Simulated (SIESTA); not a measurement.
ZrB:

```
Zr B
1.0
     0.00000    2.32500    2.32500
     2.32500    0.00000    2.32500
     2.32500    2.32500    0.00000
Zr B
1 1
Direct
  0.00000 0.00000 0.00000
  0.50000 0.50000 0.50000
```

| Property | Result |
| --- | --- |
| Program | SIESTA 5.4.2 |
| Task | relaxation of cell and atoms |
| Functional | PBE |
| Potentials or basis | PseudoDojo 0.4 standard (PBE files, fully relativistic) |
| Basis | DZP (energy shift 0.01 Ry) |
| Grid cutoff | 1200 Ry |
| Energy shift | 0.01 Ry |
| k mesh | 8 × 8 × 8 |
| Occupations | fermi-dirac, width 0.05 eV |
| Spin | non-collinear spin, ferromagnetic start, spin-orbit coupling |
| Starting moments | [[0.289, 0.289, 0.289], [0.0, 0.0, 0.0]] μB |

At the start: pressure 33.0 GPa; volume 12.57 Å³/atom.

**Question.** Where does the relaxation end?

**Answer.** Over 5 steps the energy falls by 183.3 meV/atom and the volume is 14.58 Å³/atom (+16.0 %); space group Fm-3m (No. 225, to 0.05 Å); moment 0.00 μB per cell.

The path:
```tsv
step	energy change (eV)	largest force (eV/Å)	pressure (GPa)	volume (Å³)
1	0.0000	0.0000	33.02	25.14
2	-0.0630	0.0000	29.45	25.46
3	-0.3612	0.0000	3.26	28.61
4	-0.3666	0.0000	0.07	29.14
5	-0.3666	0.0000	0.00	29.15
```

Final structure:
```yaml
crystal:
  lattice:
    - [0.00000, 2.44281, 2.44281]
    - [2.44281, 0.00000, 2.44281]
    - [2.44281, 2.44281, 0.00000]
  atoms:
    - { symbol: Zr, position: [0.00000, 0.00000, 0.00000] }
    - { symbol: B, position: [0.50000, 0.50000, 0.50000] }
```

Caveat: semicore shells carry a single zeta, which can move pressures by several GPa and volumes by a few percent; the volume moved by over 15 %; the volume moved by +16 % from the deposited cell, more than functionals usually miss; the basis of atomic orbitals isn't converged, which shifts pressures, moduli and gaps.

Run time: the PBE cell relaxation with spin-orbit coupling behind this (2 atoms in its input) took 11 min (wall time) on one thread of Arm Neoverse V2. The command was `siesta ZrB.fdf > ZrB.out 2>&1`. The host was shared with other jobs.
